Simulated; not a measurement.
The system is Cu2IBr.

```
CELL_PARAMETERS angstrom
1.96853 1.13653 6.38762
-1.96853 1.13653 6.38762
0.00000 -2.27306 6.38762
ATOMIC_POSITIONS crystal
I 0.00000 0.00000 0.00000
Br 0.50000 0.50000 0.50000
Cu 0.24903 0.24903 0.24903
Cu 0.75097 0.75097 0.75097
```

The cell comes from a database or a generator and needn't be the stable form of this composition.

```yaml
Program: an electronic-structure code
Task: relaxation of cell and atoms
Functional: PBEsol
Dispersion: D4
Potentials_or_basis: built-in PAW
Cutoff: "420 eV (not typed: the program's choice for these potentials)"
k_mesh: 8 × 8 × 8
Occupations: fermi-dirac, width 0.05 eV
Spin: no spin polarisation
```

At the start: volume 21.44 Å³/atom.

Where does the relaxation end?

It ends after 6 steps and the volume is 19.56 Å³/atom (-8.7 %); space group R-3m (No. 166, to 0.05 Å).

Step by step:
| step | energy change (eV) | largest force (eV/Å) | volume (Å³) |
| --- | --- | --- | --- |
| 1 | 0.0000 | 0.0135 | 85.75 |
| 2 | -0.1022 | 0.1784 | 75.73 |
| 3 | -0.1258 | 0.0440 | 78.87 |
| 4 | -0.1274 | 0.0246 | 78.38 |
| 5 | -0.1277 | 0.0008 | 78.25 |
| 6 | -0.1244 | 0.0007 | 78.25 |

Final structure:
```
CELL_PARAMETERS angstrom
1.91526 1.10578 6.15834
-1.91526 1.10578 6.15834
0.00000 -2.21155 6.15834
ATOMIC_POSITIONS crystal
I 0.00000 0.00000 0.00000
Br 0.50000 0.50000 0.50000
Cu 0.24719 0.24719 0.24719
Cu 0.75281 0.75281 0.75281
```

Caveat: the plane-wave basis is chosen anew once the cell has moved, so the energies of steps on either side of that aren't comparable; the run has no spin polarisation; pairwise dispersion overbinds metals, which lowers pressure and volume; the PAW data sets come from PBE, with cores solved anew for the run's functional, which leaves a small shift of forces and pressure.

Time and hardware: the PBEsol+D4 cell relaxation behind this (4 atoms in its input) needed 85 s of wall time on 2 threads of AMD EPYC 7571, with a peak memory of 0.56 GiB. The command was `dft run input.yaml --threads 2 --pin off --max-ram 5632MiB --backend cpu --events-out ev --progress --plain --runs-dir out`. The host was shared with other jobs. The program was a development build.
